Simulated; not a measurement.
# NaLiICl: short molecular dynamics

Aim: for NaLiICl, follow short trajectories in a supercell.

Computed with an electronic-structure code (DFT PBEsol, scalar-relativistic, plane waves, PAW, unless a step's input says otherwise).

**1. The structure to begin with**

The structure is tetragonal, space group P4/mmm (No. 123). The conventional cell has a = 4.092 Å, b = 4.092 Å, c = 6.215 Å, α = 90.00°, β = 90.00°, γ = 90.00°. Around Na (site symmetry 4/mmm) lie 4 Cl at 2.89 Å and 2 I at 3.11 Å. Li (site symmetry 4/mmm) has 4 I at 2.89 Å and 2 Cl at 3.11 Å as nearest neighbours. I (site symmetry 4/mmm) is surrounded by 4 Li at 2.89 Å and 2 Na at 3.11 Å. Around Cl (site symmetry 4/mmm) lie 4 Na at 2.89 Å and 2 Li at 3.11 Å.

As a file:

```cif
data_structure
_symmetry_space_group_name_H-M 'P4/mmm'
_symmetry_Int_Tables_number 123
_cell_length_a 4.0916
_cell_length_b 4.0916
_cell_length_c 6.2153
_cell_angle_alpha 90.000
_cell_angle_beta 90.000
_cell_angle_gamma 90.000
_cell_volume 104.05
loop_
_atom_site_label
_atom_site_type_symbol
_atom_site_symmetry_multiplicity
_atom_site_Wyckoff_symbol
_atom_site_fract_x
_atom_site_fract_y
_atom_site_fract_z
_atom_site_occupancy
Na1 Na 1 d 0.50000 0.50000 0.50000 1
Li1 Li 1 a 0.00000 0.00000 0.00000 1
I1 I 1 c 0.50000 0.50000 0.00000 1
Cl1 Cl 1 b 0.00000 0.00000 0.50000 1
```

The structure comes from the Materials Project (structure only).

**2. Probe: one point at the start**

The input, input.yaml:

```yaml
crystal:
  lattice:
    - [4.091636, 0.0, 0.0]
    - [0.0, 4.091636, 0.0]
    - [0.0, 0.0, 6.215344]
  atoms:
    - { symbol: Na, position: [0.5, 0.5, 0.5] }
    - { symbol: Li, position: [0.0, 0.0, 0.0] }
    - { symbol: I, position: [0.5, 0.5, 0.0] }
    - { symbol: Cl, position: [0.0, 0.0, 0.5] }
basis:
  ecutwfc: 420
kpoints:
  mp_grid: { grid: [4, 4, 4] }
hamiltonian:
  xc: pbesol
scf:
  occupations: { method: gaussian, width: 0.1 }
output:
  forces: true
  stress: true
  eigenvalues: true
```

On the command line:

```console
dft run input.yaml --threads 4 --pin off --max-ram 5120MiB --backend cpu --events-out ev --progress --plain --runs-dir out
```

Log:

```text
Warning: RAYON_NUM_THREADS=4 ignored (pool sized by the plan → 4); use --threads N
Engine: dft, aarch64-unknown-linux-gnu
Pseudopotentials: kind: paw
Pseudopotential: Na, paw, valence charge 9, recommended cutoff 420 eV (normal), Na.paw
Pseudopotential: Li, paw, valence charge 3, recommended cutoff 420 eV (normal), Li.paw
Pseudopotential: I, paw, valence charge 17, recommended cutoff 420 eV (normal), I.paw
Pseudopotential: Cl, paw, valence charge 7, recommended cutoff 420 eV (normal), Cl.paw
Functional definition: PBEsol
  exchange = pbesol_x
  correlation = pbesol_c
Crystal: 4 atoms, lattice volume = 104.054 Å³
Basis set: ecut = 420 eV, 2029 PW (Γ), exchange–correlation on 60×60×90 points (8 copies of the dense FFT grid, shifted against one another)
Bands: 22, of which v1, the nominal top of the filled ones, is band 18 counted from 1 (17 counted from 0)
Symmetry: 16 space group operations
Space group: P4/mmm (ITA 123), of the structure as read, at distance tolerance 4.7e-5 Å
k-points: 18 of 64
Non-local potential: Na, projectors of the file, l = 0: 3, l = 1: 2, l = 2: 1
Non-local potential: Li, projectors of the file, l = 0: 3, l = 1: 2, l = 2: 1
Non-local potential: I, projectors of the file, l = 0: 2, l = 1: 2, l = 2: 2, l = 3: 2
Non-local potential: Cl, projectors of the file, l = 0: 2, l = 1: 2, l = 2: 2
PAW form: soft (Blöchl's): semilocal exchange-correlation on the pseudo side does not see the compensation charge
PAW frozen core: Na, regenerated for the run's functional, and the local potential with it (the file was generated under x = pbe(κ = 0.804, μ = 0.2195149727645171), c = pbe(β = 0.06672455060314922))
PAW frozen core: I, regenerated for the run's functional, and the local potential with it (the file was generated under x = pbe(κ = 0.804, μ = 0.2195149727645171), c = pbe(β = 0.06672455060314922))
PAW frozen core: Cl, regenerated for the run's functional, and the local potential with it (the file was generated under x = pbe(κ = 0.804, μ = 0.2195149727645171), c = pbe(β = 0.06672455060314922))
PAW one-centre angular grid: Na, 110 points (default); XC on 64 Gauss nodes
PAW one-centre angular grid: Li, 110 points (default); XC on 64 Gauss nodes
PAW one-centre angular grid: I, 590 points (default); XC on 64 Gauss nodes
PAW one-centre angular grid: Cl, 110 points (default); XC on 64 Gauss nodes
Initial density: superposition of atomic densities (neutral atoms: chi_scale 0, normalization atom), corrected by the library's trained network
Initial wavefunctions: pseudopotential atomic-orbital guess
Functional: x = pbesol(κ = 0.804, μ = 0.12345679012345678), c = pbesol(β = 0.046)
SCF iter   1: F=—  HF=-10177.790993 eV  |F-HF|=—  |Δ(HF+E_count)|=         —  Δρ=2.80e-3  dr2=9.91e-3  ethr=1.77e-3  ⟨swp⟩=7.2  Hψ=1963  notcnv=0
preconditioner: auto → Resta (q_TF=auto, 2.286 Å⁻¹)  ε∞=2.9  [insulator: Δε(μ)=4.060 eV  Ē_g=10.513 eV  σ=0.100 eV  W_gap=1.00  n_scr=20 (ndim 8)  ℏωp=14.6 eV  f_vac=0.019  D(μ)=0.00/eV (n_scr^D=0)  ε∞_Penn≈2.9]
SCF iter   2: F=—  HF=-10177.786125 eV  |F-HF|=—  |Δ(HF+E_count)|=   4.87e-3  Δρ=1.28e-3  dr2=2.18e-3  ethr=2.75e-5  ⟨swp⟩=2.0  Hψ=725  notcnv=0
SCF iter   3: F=—  HF=-10177.785753 eV  |F-HF|=—  |Δ(HF+E_count)|=   3.73e-4  Δρ=3.35e-4  dr2=9.15e-5  ethr=6.04e-6  ⟨swp⟩=2.0  Hψ=702  notcnv=0
SCF iter   4: F=—  HF=-10177.785778 eV  |F-HF|=—  |Δ(HF+E_count)|=   2.50e-5  Δρ=1.22e-4  dr2=2.03e-5  ethr=2.54e-7  ⟨swp⟩=2.0  Hψ=684  notcnv=0
SCF iter   5: F=—  HF=-10177.785788 eV  |F-HF|=—  |Δ(HF+E_count)|=   1.08e-5  Δρ=6.15e-5  dr2=5.41e-6  ethr=5.63e-8  ⟨swp⟩=2.0  Hψ=422  notcnv=0
SCF iter   6: F=—  HF=-10177.785790 eV  |F-HF|=—  |Δ(HF+E_count)|=   2.13e-6  Δρ=1.72e-5  dr2=4.51e-7  ethr=1.50e-8  ⟨swp⟩=2.0  Hψ=516  notcnv=0
SCF iter   7: F=-10177.785791 eV  HF=-10177.785791 eV  |F-HF|=3.55e-10  |Δ(HF+E_count)|=   8.98e-8  Δρ=1.89e-6  dr2=5.76e-9  ethr=2.78e-10  ⟨swp⟩=7.2  Hψ=1787  notcnv=0
SCF 1 converged in 7 iterations: F = -10177.785791 eV  dr2 = 5.76e-9
SCF converged after 7 iterations
Free energy (F): -10177.785791 eV
Harris-Foulkes:  -10177.785791 eV  (|F-HF|=3.55e-10)
Internal energy: -10177.785791 eV  (E = F + TS)
E sigma→0 (E₀):  -10177.785791 eV
Fermi energy:    4.551594 eV
--- Per-component energies (eV) ---
  E_band       = -724.368176
  E_kinetic    = 492.240541
  E_local      = -3798.181726  (includes V_loc(G=0)·N_el)
  E_nonlocal   = 23.450986
  E_hartree    = 1669.132332
  E_xc         = -282.173714
  E_vxc        = -313.273751  (∫ρ·V_xc dr)
  E_paw        = -5652.447155  (= ΣΔE_a)
  E_vpaw       = -466.871836  (= ΣTr[D̂ρ^β])
  E_aug_tail   = 0.000087  (compensation charges beyond the density's cutoff)
  E_ewald      = -2630.352409
  E_core_change = 0.545268  (= ΣΔE_core)
  E_smearing   = -0.000000  (= −TS)
  E_closure    = -0.000000  (closes the sum)
  Σ components = -10177.785791   (vs F -10177.785791, Δ=0.00e0)
--- Forces (eV/Å), atoms counted from 1 ---
  atom   1  Na     0.00000000    -0.00000000     0.00000000
  atom   2  Li    -0.00000000    -0.00000000     0.00000000
  atom   3  I      0.00000000     0.00000000     0.00000000
  atom   4  Cl    -0.00000000    -0.00000000     0.00000000
  max |Σ_I F_I| component: 9.22e-29 eV/Å
--- Stress (GPa, compression-positive) ---
       -0.969746       0.000000       0.000000
        0.000000      -0.969746       0.000000
        0.000000       0.000000      -1.024993
  P = ⅓ Tr σ = -0.9882 GPa (-9.882 kbar)
--- Band table (eV; the first three rows and the last of 18) ---
  k-point 0: bands = ["-47.1047", "-42.0069", "-40.7477", "-40.7431", "-40.7302", "-40.7289", "-40.7289", "-19.2155", "-19.1716", "-19.1716", "-10.4711", "-8.7824", "0.0882", "1.4211", "1.4211", "2.2266", "2.2452", "2.2452", "6.5685", "7.9115", "8.7455", "11.4678"]
  k-point 1: bands = ["-47.1047", "-42.0069", "-40.7477", "-40.7431", "-40.7302", "-40.7289", "-40.7289", "-19.2157", "-19.1716", "-19.1716", "-10.4630", "-8.7934", "0.3105", "1.4817", "1.4817", "1.7629", "2.1626", "2.1626", "7.2506", "8.1776", "8.8989", "10.7451"]
  k-point 2: bands = ["-47.1047", "-42.0069", "-40.7477", "-40.7431", "-40.7302", "-40.7289", "-40.7289", "-19.2159", "-19.1716", "-19.1716", "-10.4548", "-8.8045", "0.8425", "1.0315", "1.5607", "1.5607", "2.0620", "2.0620", "8.0973", "8.6746", "9.1201", "10.0848"]
  k-point 17: bands = ["-47.1044", "-42.0069", "-40.7474", "-40.7415", "-40.7298", "-40.7291", "-40.7291", "-19.2144", "-19.1790", "-19.1790", "-10.2879", "-8.2791", "0.2395", "0.2395", "0.7476", "0.7476", "1.2651", "1.5999", "7.9857", "9.6661", "9.8237", "9.8237"]
```

Wall time 1.1 s (4 threads of an Arm CPU, shared host); peak memory 0.41 GiB.

No relaxation comes first: the listed cell is the starting point.

**3. The perfect supercell on the trajectory's mesh**

The input, input.yaml:

```yaml
crystal:
  lattice:
    - [8.183272, 0.0, 0.0]
    - [0.0, 8.183272, 0.0]
    - [-4.091636, -4.091636, 6.215344]
  atoms:
    - { symbol: Na, position: [0.5, 0.5, 0.5] }
    - { symbol: Na, position: [0.5, 0.0, 0.5] }
    - { symbol: Na, position: [0.0, 0.5, 0.5] }
    - { symbol: Na, position: [0.0, 0.0, 0.5] }
    - { symbol: Li, position: [0.0, 0.0, 0.0] }
    - { symbol: Li, position: [0.0, 0.5, 0.0] }
    - { symbol: Li, position: [0.5, 0.0, 0.0] }
    - { symbol: Li, position: [0.5, 0.5, 0.0] }
    - { symbol: I, position: [0.25, 0.25, 0.0] }
    - { symbol: I, position: [0.25, 0.75, 0.0] }
    - { symbol: I, position: [0.75, 0.25, 0.0] }
    - { symbol: I, position: [0.75, 0.75, 0.0] }
    - { symbol: Cl, position: [0.25, 0.25, 0.5] }
    - { symbol: Cl, position: [0.25, 0.75, 0.5] }
    - { symbol: Cl, position: [0.75, 0.25, 0.5] }
    - { symbol: Cl, position: [0.75, 0.75, 0.5] }
  symmetry: { detect: false }
basis:
  ecutwfc: 420
kpoints:
  mp_grid: { grid: [2, 2, 2], shift: [0.5, 0.5, 0.5] }
hamiltonian:
  xc: pbesol
scf:
  occupations: { method: gaussian, width: 0.1 }
output:
  forces: true
  stress: true
  eigenvalues: true
```

On the command line:

```console
dft run input.yaml --threads 4 --pin off --max-ram 5120MiB --backend cpu --events-out ev --progress --plain --runs-dir out
```

Log:

```text
Warning: RAYON_NUM_THREADS=4 ignored (pool sized by the plan → 4); use --threads N
[... 9 set-up lines as earlier in the session ...]
Crystal: 16 atoms, lattice volume = 416.216 Å³
Basis set: ecut = 420 eV, 8153 PW (Γ), exchange–correlation on 120×120×120 points (8 copies of the dense FFT grid, shifted against one another)
Bands: 88, of which v1, the nominal top of the filled ones, is band 72 counted from 1 (71 counted from 0)
Symmetry: 1 space group operations
k-points: 4 of 8 (time reversal used)
[... 15 set-up lines as earlier in the session ...]
SCF iter   1: F=—  HF=-40711.247293 eV  |F-HF|=—  |Δ(HF+E_count)|=         —  Δρ=3.20e-3  dr2=5.52e-2  ethr=1.77e-3  ⟨swp⟩=13.0  Hψ=1704  notcnv=0
preconditioner: auto → Resta (q_TF=auto, 2.286 Å⁻¹)  ε∞=2.9  [insulator: Δε(μ)=5.082 eV  Ē_g=10.438 eV  σ=0.100 eV  W_gap=1.00  n_scr=64 (ndim 8)  ℏωp=14.6 eV  f_vac=0.019  D(μ)=0.00/eV (n_scr^D=0)  ε∞_Penn≈2.9]
SCF iter   2: F=—  HF=-40711.230616 eV  |F-HF|=—  |Δ(HF+E_count)|=   1.67e-2  Δρ=1.19e-3  dr2=7.52e-3  ethr=3.83e-5  ⟨swp⟩=2.0  Hψ=580  notcnv=0
SCF iter   3: F=—  HF=-40711.229846 eV  |F-HF|=—  |Δ(HF+E_count)|=   7.69e-4  Δρ=3.82e-4  dr2=6.55e-4  ethr=5.22e-6  ⟨swp⟩=2.0  Hψ=578  notcnv=0
automatic band count: iteration 3 solves 83 bands in place of 88: the levels show a gap, and the empty bands left out lie too high to hold charge; the band table lists the bands solved (type scf.n_extra_bands for more)
SCF iter   4: F=—  HF=-40711.230114 eV  |F-HF|=—  |Δ(HF+E_count)|=   2.67e-4  Δρ=5.83e-5  dr2=1.51e-5  ethr=4.55e-7  ⟨swp⟩=2.0  Hψ=418  notcnv=0
SCF iter   5: F=—  HF=-40711.230292 eV  |F-HF|=—  |Δ(HF+E_count)|=   1.78e-4  Δρ=1.66e-5  dr2=8.54e-7  ethr=1.05e-8  ⟨swp⟩=2.0  Hψ=594  notcnv=0
SCF iter   6: F=-40711.230292 eV  HF=-40711.230292 eV  |F-HF|=4.09e-8  |Δ(HF+E_count)|=   4.80e-7  Δρ=4.84e-6  dr2=8.17e-8  ethr=6.94e-11  ⟨swp⟩=12.5  Hψ=1571  notcnv=0
SCF 1 converged in 6 iterations: F = -40711.230292 eV  dr2 = 8.17e-8
SCF converged after 6 iterations
Free energy (F): -40711.230292 eV
Harris-Foulkes:  -40711.230292 eV  (|F-HF|=4.09e-8)
Internal energy: -40711.230292 eV  (E = F + TS)
E sigma→0 (E₀):  -40711.230292 eV
Fermi energy:    4.703690 eV
--- Per-component energies (eV) ---
  E_band       = -2898.940317
  E_kinetic    = 1968.538235
  E_local      = -15190.904497  (includes V_loc(G=0)·N_el)
  E_nonlocal   = 93.547904
  E_hartree    = 6674.910341
  E_xc         = -1128.629147
  E_vxc        = -1253.001000  (∫ρ·V_xc dr)
  E_paw        = -22609.464910  (= ΣΔE_a)
  E_vpaw       = -1866.936975  (= ΣTr[D̂ρ^β])
  E_aug_tail   = 0.000348  (compensation charges beyond the density's cutoff)
  E_ewald      = -10521.409637
  E_core_change = 2.181072  (= ΣΔE_core)
  E_smearing   = -0.000000  (= −TS)
  E_closure    = 0.000000  (closes the sum)
  Σ components = -40711.230292   (vs F -40711.230292, Δ=0.00e0)
--- Forces (eV/Å), atoms counted from 1 ---
  atom   1  Na     0.00000004     0.00000001     0.00000001
  atom   2  Na     0.00000010    -0.00000010    -0.00000006
  atom   3  Na    -0.00000007     0.00000002    -0.00000006
  atom   4  Na    -0.00000008    -0.00000004    -0.00000014
  atom   5  Li     0.00000003    -0.00000008    -0.00000011
  atom   6  Li     0.00000002     0.00000013    -0.00000004
  atom   7  Li    -0.00000006    -0.00000021     0.00000008
  atom   8  Li    -0.00000004     0.00000011     0.00000014
  atom   9  I      0.00000034    -0.00000011    -0.00000067
  atom  10  I      0.00000023    -0.00000042    -0.00000044
  atom  11  I     -0.00000050     0.00000022     0.00000018
  atom  12  I     -0.00000025     0.00000006     0.00000057
  atom  13  Cl    -0.00000012    -0.00000012     0.00000014
  atom  14  Cl    -0.00000015     0.00000006     0.00000009
  atom  15  Cl     0.00000009    -0.00000002     0.00000000
  atom  16  Cl     0.00000011     0.00000000    -0.00000006
  max |Σ_I F_I| component: 4.94e-7 eV/Å
--- Stress (GPa, compression-positive) ---
       -1.159010      -0.033862       0.000000
       -0.033862      -1.159010      -0.000000
        0.000000      -0.000000      -0.987230
  P = ⅓ Tr σ = -1.1017 GPa (-11.017 kbar)
--- Band table (eV) ---
  k-point 0: bands = ["-47.1053", "-47.1052", "-47.1052", "-47.1051", "-41.9925", "-41.9924", "-41.9922", "-41.9922", "-40.7771", "-40.7771", "-40.7770", "-40.7769", "-40.7718", "-40.7713", "-40.7713", "-40.7707", "-40.7556", "-40.7555", "-40.7555", "-40.7554", "-40.7554", "-40.7553", "-40.7553", "-40.7551", "-40.7551", "-40.7550", "-40.7550", "-40.7550", "-19.2167", "-19.2157", "-19.2157", "-19.2156", "-19.1813", "-19.1813", "-19.1791", "-19.1785", "-19.1739", "-19.1733", "-19.1724", "-19.1724", "-10.4238", "-10.3543", "-10.3543", "-10.3055", "-8.7531", "-8.5867", "-8.5867", "-8.3835", "0.2662", "0.2662", "0.3024", "0.4307", "0.5930", "0.6722", "0.6722", "0.6754", "0.8235", "0.8235", "0.8481", "0.8523", "1.4244", "1.4708", "1.4769", "1.4769", "1.6858", "1.6858", "1.6865", "1.7002", "1.7609", "2.0468", "2.0647", "2.0647", "8.2497", "8.5842", "8.6254", "8.6800", "8.6800", "8.7184", "9.1005", "9.1005", "9.1205", "9.1205", "9.3346"]
  k-point 1: bands = ["-47.1053", "-47.1052", "-47.1052", "-47.1051", "-41.9925", "-41.9924", "-41.9922", "-41.9922", "-40.7771", "-40.7771", "-40.7770", "-40.7769", "-40.7718", "-40.7713", "-40.7713", "-40.7707", "-40.7556", "-40.7555", "-40.7555", "-40.7554", "-40.7553", "-40.7553", "-40.7553", "-40.7551", "-40.7551", "-40.7551", "-40.7551", "-40.7550", "-19.2163", "-19.2162", "-19.2161", "-19.2152", "-19.1813", "-19.1813", "-19.1791", "-19.1785", "-19.1739", "-19.1733", "-19.1723", "-19.1723", "-10.4359", "-10.3520", "-10.3520", "-10.3055", "-8.7402", "-8.5767", "-8.5767", "-8.3964", "-0.0232", "-0.0232", "0.1495", "0.2274", "0.2274", "0.2349", "0.2497", "1.1182", "1.1624", "1.1907", "1.2450", "1.2988", "1.4369", "1.4369", "1.5949", "1.5949", "1.7202", "1.7989", "1.8881", "1.8881", "1.9763", "2.0586", "2.0586", "2.1142", "7.2548", "7.5943", "7.6938", "7.6938", "8.4734", "8.6555", "8.6555", "8.8283", "8.9406", "9.0793", "9.3523"]
  k-point 2: bands = ["-47.1053", "-47.1052", "-47.1052", "-47.1051", "-41.9925", "-41.9924", "-41.9922", "-41.9922", "-40.7771", "-40.7771", "-40.7770", "-40.7769", "-40.7718", "-40.7713", "-40.7713", "-40.7707", "-40.7556", "-40.7555", "-40.7555", "-40.7554", "-40.7553", "-40.7553", "-40.7553", "-40.7551", "-40.7551", "-40.7550", "-40.7550", "-40.7550", "-19.2165", "-19.2159", "-19.2159", "-19.2154", "-19.1813", "-19.1813", "-19.1792", "-19.1784", "-19.1740", "-19.1732", "-19.1724", "-19.1724", "-10.4299", "-10.3532", "-10.3532", "-10.3055", "-8.7466", "-8.5817", "-8.5817", "-8.3900", "0.0772", "0.0772", "0.2566", "0.2587", "0.3737", "0.4192", "0.4192", "0.7876", "1.0803", "1.1799", "1.1799", "1.2695", "1.2771", "1.3933", "1.5178", "1.5178", "1.5698", "1.7431", "1.8466", "1.8466", "1.8607", "2.0437", "2.0437", "2.1513", "7.7259", "7.7718", "8.0632", "8.0632", "8.7005", "8.8512", "8.8512", "9.0356", "9.3520", "9.3824", "9.3824"]
  k-point 3: bands = ["-47.1053", "-47.1052", "-47.1052", "-47.1051", "-41.9925", "-41.9924", "-41.9922", "-41.9922", "-40.7771", "-40.7771", "-40.7770", "-40.7769", "-40.7718", "-40.7713", "-40.7713", "-40.7707", "-40.7556", "-40.7555", "-40.7555", "-40.7554", "-40.7553", "-40.7553", "-40.7553", "-40.7551", "-40.7551", "-40.7550", "-40.7550", "-40.7550", "-19.2165", "-19.2159", "-19.2159", "-19.2154", "-19.1813", "-19.1813", "-19.1792", "-19.1784", "-19.1740", "-19.1732", "-19.1724", "-19.1724", "-10.4299", "-10.3532", "-10.3532", "-10.3055", "-8.7466", "-8.5817", "-8.5817", "-8.3900", "0.0772", "0.0772", "0.2566", "0.2587", "0.3737", "0.4192", "0.4192", "0.7876", "1.0803", "1.1799", "1.1799", "1.2695", "1.2771", "1.3933", "1.5178", "1.5178", "1.5698", "1.7431", "1.8466", "1.8466", "1.8607", "2.0437", "2.0437", "2.1513", "7.7259", "7.7718", "8.0632", "8.0632", "8.7005", "8.8512", "8.8512", "9.0356", "9.3520", "9.3824", "9.3824"]
```

It took 4.5 s on 4 threads of an Arm CPU, shared host; peak memory 0.97 GiB.

[end of part 1 of 2]
